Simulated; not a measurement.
The system is CoIr.

```xyz
2
Lattice="1.3242 0.7645 4.1648 -1.3242 0.7645 4.1648 0.0000 -1.5291 4.1648" Properties=species:S:1:pos:R:3 pbc="T T T"
Ir    0.0000    0.0000    6.2472
Co    0.0000    0.0000    0.0000
```

The cell comes from a database or a generator and needn't be the stable form of this composition.

Alike in all runs: program unnamed; functional PBEsol; potentials or basis built-in PAW; cutoff 420 eV (not typed: the program's choice for these potentials); k mesh 12 × 12 × 12; occupations fermi-dirac, width 0.05 eV.

Starts and where they ended:

| start | free energy over the lowest (meV/atom) | net moment (μB) | site or absolute moments (μB) | gap |
| --- | --- | --- | --- | --- |
| collinear spin, ferromagnetic start of up to 3.5 μB | 0.0 | 1.55 | Ir +0.17; Co +1.43 | none (metal or under the smearing width) |
| collinear spin, ferromagnetic start of up to 2 μB | 0.0 | 1.55 | Ir +0.17; Co +1.43 | none (metal or under the smearing width) |
| collinear spin, ferrimagnetic start of up to 1 μB | 0.0 | -1.55 | Ir -0.17; Co -1.43 | none (metal or under the smearing width) |
| no spin polarisation | 44.5 | - | - | none (metal or under the smearing width) |
| collinear spin, random start of up to 0.52 μB | 0.0 | 1.55 | Ir +0.17; Co +1.43 | none (metal or under the smearing width) |
| collinear spin, antiferromagnetic start of up to 2 μB | 0.0 | -1.55 | Ir -0.17; Co -1.43 | none (metal or under the smearing width) |

Allowing spin polarisation gains 44 meV/atom. A still lower state may exist.

Caveats: the starting moments weren't kept (some runs).

Run times: 6 timed runs behind this (PBEsol single point; inputs of 2 atoms) took 4.1 to 19 s of wall time each (median 18 s), on 2 threads of AMD EPYC 7R43 (Zen 3). Launch command: `dft run input.yaml --threads 2 --pin off --max-ram 5632MiB --backend cpu --events-out ev --progress --plain --runs-dir out`. The hosts were shared, and the program was a development build.
